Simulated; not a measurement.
# SiGe: Zr on a Si site, part 2 of 3

Aim: put Zr on a Si site into a supercell of SiGe, relax it, and see where its spin, its levels and any extra charge sit.

DFT PBE, scalar-relativistic, plane waves, PAW. Earlier steps stand in the parts before.

## Step 3: Relaxing the defect cell

Atoms within 3.2 Å of the site are nudged at random by about 0.03 Å and given small starting moments, so that symmetry and spin can break.

Changes to input.yaml since step 2:

```diff
@@ -6,3 +6,3 @@
   atoms:
-    - { symbol: Si, position: [0.60397, 0.270637, 0.0] }
+    - { symbol: Zr, position: [0.6044690644, 0.2706920767, 0.002604522], spin: 0.5 }
     - { symbol: Si, position: [0.10397, 0.770637, 0.0] }
@@ -30,3 +30,3 @@
     - { symbol: Si, position: [0.187304, 0.020637, 0.833333] }
-    - { symbol: Ge, position: [0.416863, 0.083529, 0.0] }
+    - { symbol: Ge, position: [0.411040085, 0.0807710439, -0.0037978109], spin: 0.5 }
     - { symbol: Ge, position: [0.916863, 0.583529, 0.0] }
@@ -42,6 +42,6 @@
     - { symbol: Ge, position: [0.58353, 0.750196, 0.833333] }
-    - { symbol: Ge, position: [0.833529, 0.166863, 0.0] }
+    - { symbol: Ge, position: [0.8330496793, 0.1707098545, 0.0010415973], spin: 0.5 }
     - { symbol: Ge, position: [0.333529, 0.666863, 0.0] }
     - { symbol: Ge, position: [0.166862, 0.000196, 0.166667] }
-    - { symbol: Ge, position: [0.666862, 0.500196, 0.166667] }
+    - { symbol: Ge, position: [0.6662481606, 0.5042570977, 0.1672545804], spin: 0.5 }
     - { symbol: Ge, position: [0.500196, 0.83353, 0.333333] }
@@ -52,4 +52,6 @@
     - { symbol: Ge, position: [0.666862, 0.000196, 0.666667] }
-    - { symbol: Ge, position: [0.500196, 0.33353, 0.833333] }
+    - { symbol: Ge, position: [0.503319169, 0.3363852444, 0.834649108], spin: 0.5 }
     - { symbol: Ge, position: [0.000196, 0.83353, 0.833333] }
+magnetization:
+  spin_polarized: true
 basis:
@@ -67,5 +69,10 @@
   stress: false
-  eigenvalues: true
+  eigenvalues: false
   bader: false
-  write_density: true
+  write_density: false
   volumetric_format: npy
+  populations: true
+relax:
+  adjacent_minimum: "off"
+  max_steps: 30
+  f_tol: 0.05
```

The run is started by

```bash
> dft run input.yaml --threads 8 --pin off --max-ram 16384MiB --backend cpu --events-out ev --progress --plain --runs-dir out
```

Output:

```text
settings of this run that can trade accuracy for cost: output.eigenvalues: false. Do not mix this run's numbers with those of runs without the same settings; the input reference describes each key
Warning: RAYON_NUM_THREADS=8 ignored (pool sized by the plan → 8); use --threads N
Engine: dft, aarch64-unknown-linux-gnu
Pseudopotentials: kind: paw
Pseudopotential: Zr, paw, valence charge 12, recommended cutoff 420 eV (normal), Zr.paw
Pseudopotential: Si, paw, valence charge 4, recommended cutoff 420 eV (normal), Si.paw
Pseudopotential: Ge, paw, valence charge 14, recommended cutoff 420 eV (normal), Ge.paw
Functional definition: PBE
  parameter kappa = 0.804
  parameter beta = 0.06672455060314922
  exchange = pbe_x(kappa = kappa, mu = beta*pi^2/3)
  correlation = pbe_c(beta = beta)
Crystal: 48 atoms, lattice volume = 1021.985 Å³
Basis set: ecut = 420 eV, 20009 PW (Γ), exchange–correlation on 128×128×180 points (8 copies of the dense FFT grid, shifted against one another)
Bands: 270, of which v1, the nominal top of the filled ones, is band 220 counted from 1 (219 counted from 0)
Symmetry: 1 space group operations
Space group: P1 (ITA 1), of the structure as read, at distance tolerance 1.0e-4 Å
Magnetic group: BNS 1.1 (UNI 1), of the structure as read, at distance tolerance 1.0e-4 Å
k-points: 8
Non-local potential: Zr, projectors of the file, l = 0: 3, l = 1: 2, l = 2: 2, l = 3: 2
Non-local potential: Si, projectors of the file, l = 0: 2, l = 1: 2, l = 2: 2
Non-local potential: Ge, projectors of the file, l = 0: 2, l = 1: 2, l = 2: 3, l = 3: 1
PAW form: soft (Blöchl's): semilocal exchange-correlation on the pseudo side does not see the compensation charge
PAW one-centre angular grid: Zr, 590 points (default); XC on 64 Gauss nodes
PAW one-centre angular grid: Si, 110 points (default); XC on 64 Gauss nodes
PAW one-centre angular grid: Ge, 590 points (default); XC on 64 Gauss nodes
Initial density: superposition of atomic densities (chi_scale 0.1, normalization cell, long waves kept (reshape's long-wave potential 0.19 eV rms))
Starting moments: Σ|m| = 2.5 μB on 5 of 48 sites
Initial wavefunctions: pseudopotential atomic-orbital guess
Functional: x = pbe(κ = 0.804, μ = 0.2195149727645171), c = pbe(β = 0.06672455060314922)
SCF iter   1: F=—  HF=-121874.925430 eV  |F-HF|=—  |Δ(HF+E_count)|=         —  Δρ=2.22e-2 (↑2.11e-2 ↓2.22e-2)  dr2=3.73e1  dr2_m=5.73e-2  M=0.580 μB ∫|m|=0.861 μB  β_m=0.30  ethr=3.10e-3  ⟨swp⟩=6.0  Hψ=17582  notcnv=0  defer=30
Mixer restart at iter 1: flushing history
preconditioner: auto → Kerker (q_TF=auto, 2.371 Å⁻¹)  [metal: Δε(μ)=0.001 eV  Ē_g=7.960 eV  σ=0.050 eV  W_gap=0.01  n_scr=220 (ndim 8)  ℏωp=16.1 eV  f_vac=0.000  D(μ)=11.19/eV (n_scr^D=36)]
spin=Collinear: Kerker preconditioning applied to the charge; magnetization (m = ρ↑ − ρ↓) channel mixes plain (no charge-response kernel on spin).
SCF iter   2: F=—  HF=-121879.226647 eV  |F-HF|=—  |Δ(HF+E_count)|=    4.30e0  Δρ=1.75e-2 (↑1.64e-2 ↓1.75e-2)  dr2=2.58e1  dr2_m=3.23e-2  M=0.500 μB ∫|m|=0.754 μB  β_m=0.65  ethr=3.10e-3  ⟨swp⟩=2.1  Hψ=5092  notcnv=0  defer=311
SCF iter   3: F=—  HF=-121881.207295 eV  |F-HF|=—  |Δ(HF+E_count)|=    1.98e0  Δρ=4.22e-3 (↑4.22e-3 ↓3.62e-3)  dr2=2.11e0  dr2_m=9.03e-3  M=0.000 μB ∫|m|=0.328 μB  β_m=0.71  ethr=3.10e-3  ⟨swp⟩=3.1  Hψ=8054  notcnv=0  defer=689
SCF iter   4: F=—  HF=-121881.893260 eV  |F-HF|=—  |Δ(HF+E_count)|=   6.86e-1  Δρ=2.87e-3 (↑2.87e-3 ↓2.37e-3)  dr2=8.38e-1  dr2_m=1.91e-3  M=0.000 μB ∫|m|=0.158 μB  β_m=0.71  ethr=4.80e-4  ⟨swp⟩=2.4  Hψ=8617  notcnv=0  defer=692
SCF iter   5: F=—  HF=-121881.897841 eV  |F-HF|=—  |Δ(HF+E_count)|=   4.58e-3  Δρ=1.15e-3 (↑1.15e-3 ↓1.12e-3)  dr2=1.66e-1  dr2_m=2.05e-4  M=0.000 μB ∫|m|=0.057 μB  β_m=0.86  ethr=1.91e-4  ⟨swp⟩=3.0  Hψ=8036  notcnv=0  defer=692
preconditioner: auto → Resta (q_TF=auto, 2.371 Å⁻¹)  ε∞=5.1  [insulator: Δε(μ)=0.454 eV  Ē_g=7.932 eV  σ=0.050 eV  W_gap=1.00  n_scr=220 (ndim 8)  ℏωp=16.1 eV  f_vac=0.002  D(μ)=0.00/eV (n_scr^D=0)  ε∞_Penn≈5.1]
spin=Collinear: Resta preconditioning applied to the charge; magnetization (m = ρ↑ − ρ↓) channel mixes plain (no charge-response kernel on spin).
SCF iter   6: F=—  HF=-121881.960383 eV  |F-HF|=—  |Δ(HF+E_count)|=         —  Δρ=5.44e-4 (↑5.44e-4 ↓5.11e-4)  dr2=2.75e-2  dr2_m=2.69e-5  M=-0.000 μB ∫|m|=0.008 μB  β_m=0.86  ethr=3.76e-5  ⟨swp⟩=2.0  Hψ=5271  notcnv=0  defer=692
SCF iter   7: F=—  HF=-121881.969035 eV  |F-HF|=—  |Δ(HF+E_count)|=   8.65e-3  Δρ=2.03e-4 (↑2.03e-4 ↓2.02e-4)  dr2=3.26e-3  dr2_m=4.38e-6  M=-0.000 μB ∫|m|=0.005 μB  β_m=0.91  ethr=6.24e-6  ⟨swp⟩=2.0  Hψ=7894  notcnv=0  defer=692
SCF iter   8: F=—  HF=-121881.970895 eV  |F-HF|=—  |Δ(HF+E_count)|=   1.86e-3  Δρ=1.05e-4 (↑1.05e-4 ↓1.05e-4)  dr2=7.83e-4  dr2_m=4.50e-7  M=-0.000 μB ∫|m|=0.001 μB  β_m=0.84  ethr=7.41e-7  ⟨swp⟩=2.0  Hψ=7824  notcnv=0  defer=692
SCF iter   9: F=—  HF=-121881.971123 eV  |F-HF|=—  |Δ(HF+E_count)|=   2.28e-4  Δρ=3.78e-5 (↑3.78e-5 ↓3.54e-5)  dr2=7.49e-5  dr2_m=2.81e-7  M=-0.000 μB ∫|m|=0.001 μB  β_m=0.75  ethr=1.78e-7  ⟨swp⟩=2.0  Hψ=7703  notcnv=0  defer=692
SCF iter  10: F=-121881.971175 eV  HF=-121881.971170 eV  |F-HF|=5.19e-6  |Δ(HF+E_count)|=   4.71e-5  Δρ=1.41e-5 (↑1.38e-5 ↓1.41e-5)  dr2=1.55e-5  dr2_m=8.75e-8  M=-0.000 μB ∫|m|=0.001 μB  ethr=1.42e-8  ⟨swp⟩=2.0  Hψ=12118  notcnv=0
WARN: the starting moments were not kept: the SCF closed with an absolute magnetisation of 1.0e-3 μB, where they sum to 2.5 μB in size (5 sites). That is at most 0.1 of that sum. Measured as dr2_m measures the in/out step, that magnetisation stands 2.2e-8 eV from none, at or under the dr2_threshold of 6.3e-5 eV: it is no larger than a step whose dr2_m would equal this threshold. The system may hold no moment; this SCF shows only that its start led to no more than that. To try another start: raise the starting moments (crystal.atoms[].spin, magnetization.per_species, magnetization.initial_magnetization, or on a non-collinear deck that types none of these the spinor_matrix: blocks that start its atoms; where the total moment is fixed, keep their sum and leave initial_magnetization as it is; typed ones take the place of any that the run laid by itself, positive ones on a crystal's lanthanoids without a Hubbard term where scf.initial_density.shell_occupations: [] is typed) or, if the notice of its spin-set hold's release reads "site moments contracting" or "site moments show no strong build", lengthen the hold (scf.mixing.spin_hold: { on: { confirm: 4 } }). Each may lead to a state that holds a moment. A second SCF, from the converged charge density, with the starting moments and any scf.initial_density.shell_occupations laid on it anew, would have followed, and was not run: the deck does not ask for one (magnetization.retry_lost_moments is false, the default). To let it run, set magnetization.retry_lost_moments: true and run the deck again, where that key's refused combinations let it; where memory then withholds it, that run's warning says so.
SCF 1 converged in 10 iterations: F = -121881.971175 eV  dr2 = 1.55e-5
relax step   1: F+E_penalty+E_count = -121881.97117529 eV  Δ(F+E_penalty+E_count) = +0.000e0 eV  max|allowed force component| = 2.968e0 eV/Å  Δτ_max = 0.0000 Å  (10 SCF iters, dr2 threshold 6.25e-5 eV, accepted)
[... 14 lines left out ...]
relax step   2: F+E_penalty+E_count = -121883.01110200 eV  Δ(F+E_penalty+E_count) = -1.040e0 eV  max|allowed force component| = 2.894e-1 eV/Å  Δτ_max = 0.1949 Å  (6 SCF iters, dr2 threshold 1.00e-4 eV, accepted)
[... 26 lines left out ...]
relax step   4: F+E_penalty+E_count = -121883.05643035 eV  Δ(F+E_penalty+E_count) = -7.228e-3 eV  max|allowed force component| = 1.885e-2 eV/Å  Δτ_max = 0.0321 Å  (9 SCF iters, accepted)
SCF converged after 9 iterations
Magnetization: 0.0000 μB (220.0000 up, 220.0000 down)
Absolute magnetization: 0.0000 μB (∫|ρ↑−ρ↓|, with the PAW one-centre terms)
Spin contamination: 0.0000 ħ² per cell (⟨S²⟩ above its minimum at these occupations)
Per-site moments (μB) at R_I (Å): [(4.2360554172591207e-10, 1.0715227961082936), (-3.5503663334521514e-9, 0.9907982242260773), (-9.948003017316551e-9, 0.9781599437667978), (-1.5309410956527064e-9, 0.9766246425021012), (2.144735313386048e-9, 0.9776713316509938), (-5.0289621995943385e-9, 0.9784526968258865), (9.688489568444595e-10, 0.9857083397219756), (1.593306704917005e-10, 0.9856742527509144), (3.504867918280984e-9, 0.97769084406055), (-9.76764556399083e-9, 0.9786049510430717), (-5.058119779791601e-9, 0.9768730479496986), (-6.871091458070535e-9, 0.978214627493606), (-1.5242009904247604e-9, 0.9803891939341669), (1.4985620227116516e-8, 0.9829051025657353), (1.0776482353427931e-8, 0.9835460696984096), (7.339371231827043e-9, 0.9808624950917246), (1.5651502181868065e-9, 0.9872345743934913), (-2.883357669138777e-9, 0.9865011341505541), (-2.3663121537461725e-10, 0.9869758073693928), (-1.6535669618623614e-9, 0.9870159502456248), (7.921425155844563e-10, 0.9872900901514572), (-3.0671397660349596e-9, 0.986431101642285), (-8.684102889981149e-10, 0.9809341040906371), (1.475694869812626e-8, 0.983227624069513), (-1.9559265103875063e-8, 0.9829051025657353), (2.328407693858766e-9, 0.9933789038944685), (-2.652467773260033e-9, 0.9845888669505909), (-1.3776256441654863e-9, 0.9855204215891785), (1.4260598169626308e-9, 0.9844253729479279), (-4.857528619945148e-9, 0.9870159502456248), (-4.519495989515782e-11, 0.9872900901514572), (-4.910224193087964e-10, 0.9872345743934913), (2.256023426350311e-9, 0.9844492331817155), (-4.5455323236727896e-9, 0.9869758073693928), (-7.654739908340126e-10, 0.9853991068459033), (-2.112175514948823e-9, 0.9846904263521427), (2.3230305323697497e-8, 0.9781599437667978), (-3.305620843429052e-10, 0.9879564200271123), (-2.4862415095004745e-9, 0.9776713316509938), (7.361792988669584e-9, 0.9766246425021012), (-4.603530086246536e-10, 0.9786056769505721), (8.96826577351349e-10, 0.9870619711717548), (-1.1367246062097023e-9, 0.9781480532384085), (6.007285863243175e-10, 0.9781014049801309), (1.1681759962360455e-9, 0.9785562972007225), (2.970449426775879e-9, 0.9870670695862968), (1.888962525112879e-8, 0.9768730479496986), (-7.778019778280787e-10, 0.97769084406055)]
Free energy (F): -121883.056430 eV
Harris-Foulkes:  -121883.056430 eV  (|F-HF|=1.81e-8)
Internal energy: -121883.056430 eV  (E = F + TS)
E sigma→0 (E₀):  -121883.056430 eV
Fermi energy:    7.936616 eV
--- Per-component energies (eV) ---
  E_band       = -3717.263364
  E_kinetic    = 3947.792512
  E_local      = -64293.963162  (includes V_loc(G=0)·N_el)
  E_nonlocal   = 10736.498751
  E_hartree    = 28193.763106
  E_xc         = -3249.720209
  E_vxc        = -2823.969170  (∫ρ·V_xc dr)
  E_paw        = -63236.026310  (= ΣΔE_a)
  E_vpaw       = -7671.154244  (= ΣTr[D̂ρ^β])
  E_aug_tail   = 0.007798  (compensation charges beyond the density's cutoff)
  E_ewald      = -33981.408915
  E_smearing   = -0.000000  (= −TS)
  E_closure    = -0.000000  (closes the sum)
  Σ components = -121883.056430   (vs F -121883.056430, Δ=0.00e0)
--- Forces (eV/Å), atoms counted from 1 ---
  atom   1  Zr     0.00074246    -0.00367496    -0.00572751
  atom   2  Si     0.00120648    -0.00353370    -0.00094989
  atom   3  Si    -0.00374617     0.00619832     0.00066647
  atom   4  Si     0.00771470     0.00388978    -0.00206031
  atom   5  Si    -0.00270848     0.00151307    -0.00381600
  atom   6  Si     0.00385364     0.00480670    -0.00429208
  atom   7  Si    -0.00036790    -0.00229211    -0.00375268
  atom   8  Si    -0.00282432     0.00259997    -0.00446253
  atom   9  Si    -0.00236329     0.00192510    -0.00235472
  atom  10  Si    -0.00125149    -0.00382801    -0.00321885
  atom  11  Si    -0.00066037    -0.00700492    -0.00214480
  atom  12  Si    -0.00194399     0.00467462    -0.00161179
  atom  13  Si    -0.00765061     0.00888072     0.00216965
  atom  14  Si     0.01258729    -0.01052740     0.00584005
  atom  15  Si    -0.01155713    -0.00771617     0.00588949
  atom  16  Si     0.00272746     0.01032622    -0.00806857
  atom  17  Si     0.00196211    -0.00124576     0.00578407
  atom  18  Si     0.00436409    -0.00382592    -0.00232396
  atom  19  Si    -0.00151764    -0.00504777     0.00115999
  atom  20  Si     0.00252748     0.00581835     0.00295802
  atom  21  Si     0.00125821    -0.00216286     0.00757668
  atom  22  Si     0.00398062    -0.00293895    -0.00161372
  atom  23  Si    -0.00325641    -0.01111582    -0.00719894
  atom  24  Si     0.00287234     0.01191290     0.00549177
  atom  25  Ge     0.00277921     0.00375700    -0.01884625
  atom  26  Ge    -0.00181874     0.00065879    -0.00835801
  atom  27  Ge    -0.00155140    -0.00016217     0.00283423
  atom  28  Ge    -0.00367355    -0.00145838     0.00345186
  atom  29  Ge    -0.00012832    -0.00012997     0.00372529
  atom  30  Ge    -0.00283221    -0.00095825     0.00120528
  atom  31  Ge    -0.00065401     0.00153965     0.00146899
  atom  32  Ge    -0.00161545     0.00046809     0.00106073
  atom  33  Ge     0.00101743    -0.00116514     0.00338915
  atom  34  Ge     0.00214988     0.00282025    -0.00035147
  atom  35  Ge    -0.00466727     0.00442456     0.00170184
  atom  36  Ge    -0.00009365    -0.00001752     0.00122949
  atom  37  Ge     0.00268615    -0.00331768     0.00337543
  atom  38  Ge    -0.00026720     0.00015305    -0.00073081
  atom  39  Ge    -0.00557925    -0.00559464    -0.00347505
  atom  40  Ge    -0.00271209    -0.00235883     0.00429643
  atom  41  Ge     0.00163127     0.00499266     0.00155290
  atom  42  Ge    -0.00091642    -0.00472426     0.00527553
  atom  43  Ge     0.00610300     0.00005535     0.00205771
  atom  44  Ge     0.00204815    -0.00324014     0.00445164
  atom  45  Ge    -0.00346678    -0.00105531     0.00245145
  atom  46  Ge     0.00335172     0.00105564     0.00520897
  atom  47  Ge     0.00183349     0.00113894     0.00147393
  atom  48  Ge     0.00042787     0.00549263    -0.00238671
  max |Σ_I F_I| component: 5.72e-6 eV/Å
--- Relaxed structure (4 steps of the walk, 4 accepted, 0 SCFs on fresh bases) ---
  F+E_penalty+E_count = -121883.05643035 eV   max|allowed force component| = 1.885e-2 eV/Å
  atoms:
    - { symbol: Zr, position: [0.6068808982792462, 0.2727869868381, 0.00024038357226807694] }
    - { symbol: Si, position: [0.10263629190554524, 0.7690503231087024, 0.00012200877751752937] }
    - { symbol: Si, position: [0.9394111850780889, 0.10333751273341324, 0.1685531002742065] }
    - { symbol: Si, position: [0.43684234776680864, 0.6077238851099245, 0.17028869758421308] }
    - { symbol: Si, position: [0.27115137325106164, 0.9368610007127671, 0.33503035174959217] }
    - { symbol: Si, position: [0.7718553440268384, 0.4393679252075957, 0.33734384581129856] }
    - { symbol: Si, position: [0.6038606609501298, 0.7710270125238475, 0.5002707017619508] }
    - { symbol: Si, position: [0.10347765053236906, 0.27085774087675785, 0.49975067103990634] }
    - { symbol: Si, position: [0.9361592842802638, 0.6018503927078742, 0.6651156094838055] }
    - { symbol: Si, position: [0.43458826618431556, 0.10208649911002451, 0.6627638684916983] }
    - { symbol: Si, position: [0.26669746338608247, 0.4374525327825294, 0.8297443185465581] }
    - { symbol: Si, position: [0.7708599667928637, 0.9346551622826165, 0.8313670552193217] }
    - { symbol: Si, position: [0.02844311885084591, 0.3555604793897863, 3.663428009823e-6] }
    - { symbol: Si, position: [0.5176011700779792, 0.8484312002293228, 5.520418051907505e-5] }
    - { symbol: Si, position: [0.3500363254698573, 0.18432640334971734, 0.16836807729968148] }
    - { symbol: Si, position: [0.8576925171151696, 0.6944187613960341, 0.16989942295930233] }
    - { symbol: Si, position: [0.6874281081640456, 0.021765489345650813, 0.3338630093610127] }
    - { symbol: Si, position: [0.18725707140542608, 0.5206207411805401, 0.33376136894720554] }
    - { symbol: Si, position: [0.02020541852614613, 0.8542011349250783, 0.5004506141996656] }
    - { symbol: Si, position: [0.5196424596594995, 0.35375096941474515, 0.49957751632913805] }
    - { symbol: Si, position: [0.35366327444509926, 0.6879014663318186, 0.666270788251663] }
    - { symbol: Si, position: [0.8535273707184299, 0.18686873671413576, 0.6663137673521341] }
    - { symbol: Si, position: [0.6879437613868197, 0.5244180974420953, 0.8301945784841637] }
    - { symbol: Si, position: [0.18154565968836195, 0.01590228117858067, 0.8315440883802361] }
    - { symbol: Ge, position: [0.4048411456327656, 0.07179992513151898, -0.00010382050185016312] }
    - { symbol: Ge, position: [0.9146307049528222, 0.5814418861303222, 6.858000329232339e-5] }
    - { symbol: Ge, position: [0.748739605582317, 0.9193942136278443, 0.16627823685407145] }
    - { symbol: Ge, position: [0.2534749415484525, 0.4174023788528598, 0.16881825066598707] }
    - { symbol: Ge, position: [0.08608705430326025, 0.7513176286057217, 0.33525997354449594] }
    - { symbol: Ge, position: [0.5825125356773753, 0.25041304061890546, 0.3331243193488897] }
    - { symbol: Ge, position: [0.41723607835195176, 0.5839435039259391, 0.5001361794863847] }
    - { symbol: Ge, position: [0.917151483094406, 0.08383338888002925, 0.49995248549870497] }
    - { symbol: Ge, position: [0.7507977835745497, 0.415998000814253, 0.6647413745256616] }
    - { symbol: Ge, position: [0.2495056890729389, 0.9172589574313637, 0.6668996616224382] }
    - { symbol: Ge, position: [0.08472108368998935, 0.24869434443053237, 0.8312312124060551] }
    - { symbol: Ge, position: [0.5825997272607489, 0.7530448720462406, 0.8338491008793874] }
    - { symbol: Ge, position: [0.8568683092794901, 0.15953139641229608, -5.7203658550664116e-5] }
    - { symbol: Ge, position: [0.3315074918024131, 0.662079617428994, 1.7812410090523034e-5] }
    - { symbol: Ge, position: [0.16608588591394569, -0.0035066189435182405, 0.1691883669847413] }
    - { symbol: Ge, position: [0.6741895142563468, 0.5221338295354573, 0.18189348962776436] }
    - { symbol: Ge, position: [0.5001847262367651, 0.8374071160278164, 0.3355386193100394] }
    - { symbol: Ge, position: [-4.35125224743272e-5, 0.33458773783178297, 0.33369801989010917] }
    - { symbol: Ge, position: [0.8341192343067775, 0.6690842529089767, 0.5024178183652906] }
    - { symbol: Ge, position: [0.33160319467047583, 0.1667574076172552, 0.49771003925060964] }
    - { symbol: Ge, position: [0.16464529432323383, 0.5018927442376947, 0.6645052346196489] }
    - { symbol: Ge, position: [0.6662684766032547, 0.0008406433881692165, 0.6662852923336534] }
    - { symbol: Ge, position: [0.4925732573070435, 0.34017600104409973, 0.8184170115668084] }
    - { symbol: Ge, position: [-0.0030125345601411412, 0.8272993143237883, 0.8309892302812099] }
--- Löwdin populations: 48 sites ---
  site symbol       q [e]    m [muB]
     0     Zr     11.2482    -0.0000
     1     Si      3.8941    -0.0000
     2     Si      3.8807    -0.0000
     3     Si      3.8792    -0.0000
     4     Si      3.8976     0.0000
     5     Si      3.8801    -0.0000
     6     Si      3.8901     0.0000
     7     Si      3.8901     0.0000
     8     Si      3.8975     0.0000
     9     Si      3.8799    -0.0000
    10     Si      3.8791    -0.0000
    11     Si      3.8806    -0.0000
    12     Si      3.8743    -0.0000
    13     Si      3.8777     0.0000
    14     Si      3.8779     0.0000
    15     Si      3.8741     0.0000
    16     Si      3.8871     0.0000
    17     Si      3.8881    -0.0000
    18     Si      3.8873    -0.0000
    19     Si      3.8874    -0.0000
    20     Si      3.8871     0.0000
    21     Si      3.8881    -0.0000
    22     Si      3.8741    -0.0000
    23     Si      3.8777     0.0000
    24     Ge     14.2575    -0.0000
    25     Ge     14.0718    -0.0000
    26     Ge     14.0481    -0.0000
    27     Ge     14.0476    -0.0000
    28     Ge     14.0515     0.0000
    29     Ge     14.0476    -0.0000
    30     Ge     14.0510    -0.0000
    31     Ge     14.0510    -0.0000
    32     Ge     14.0515     0.0000
    33     Ge     14.0476    -0.0000
    34     Ge     14.0475    -0.0000
    35     Ge     14.0481    -0.0000
    36     Ge     14.2572     0.0000
    37     Ge     14.0508    -0.0000
    38     Ge     14.0452    -0.0000
    39     Ge     14.2578     0.0000
    40     Ge     14.0474    -0.0000
    41     Ge     14.0500     0.0000
    42     Ge     14.0461    -0.0000
    43     Ge     14.0462     0.0000
    44     Ge     14.0475     0.0000
    45     Ge     14.0499     0.0000
    46     Ge     14.2576     0.0000
    47     Ge     14.0452    -0.0000
  spilling = 0.003181 (of n_electrons = 440.000000)
settings of this run that can trade accuracy for cost: output.eigenvalues: false. Do not mix this run's numbers with those of runs without the same settings; the input reference describes each key
```

Wall time 7 min (8 threads of Arm Neoverse N1, shared host); peak memory 11 GiB.

| step | energy from step 1 (eV) | largest force component (eV/Å) |
| --- | --- | --- |
| 1 | 0.000 | 2.968 |
| 2 | -1.040 | 0.289 |
| 3 | -1.078 | 0.107 |
| 4 | -1.085 | 0.019 |

(Part 2 of 3 ends here.)
